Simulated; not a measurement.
**Li2Pd: convergence with ecutfock ratio**

Crystal: Li2Pd.

```xyz
3
Lattice="4.2220 0.0000 0.0000 -2.1110 3.6564 0.0000 0.0000 0.0000 2.7240" Properties=species:S:1:pos:R:3 pbc="T T T"
Pd    0.0000    0.0000    0.0000
Li    2.1110    1.2188    1.3620
Li    0.0000    2.4376    1.3620
```

```yaml
Program: an electronic-structure code
Task: convergence study
Functional: PBE0
Potentials_or_basis: PseudoDojo stringent (PBE files)
Cutoff: 1306 eV
Density_cutoff: 5225 eV
k_mesh: 4 × 4 × 5
Occupations: methfessel-paxton, width 0.05 eV
Spin: no spin polarisation
```

These are the settings of the first run; the series varies ecutfock ratio, with any setting tied to it.

Hardware: 2 threads of Arm Neoverse V1, with other jobs on the host.

```csv
ecutfock ratio,"energy less the tightest run, at zero smearing (meV/atom)",SCF cycles,CPU time (s),peak memory (GiB)
1,-0.02,32,120,2.3
2,0.00,33,160,2.4
3,0.00,33,180,2.6
4,0.00,33,180,2.6
```

Against the tightest run, the energy stays within 1 meV/atom from 1 on. The tightest run that finished is the yardstick and may itself not be fully converged.

Caveat, for the tightest run too: the k mesh is coarse (spacing up to 0.46 Å⁻¹), so the values aren't converged, least of all with exact exchange.
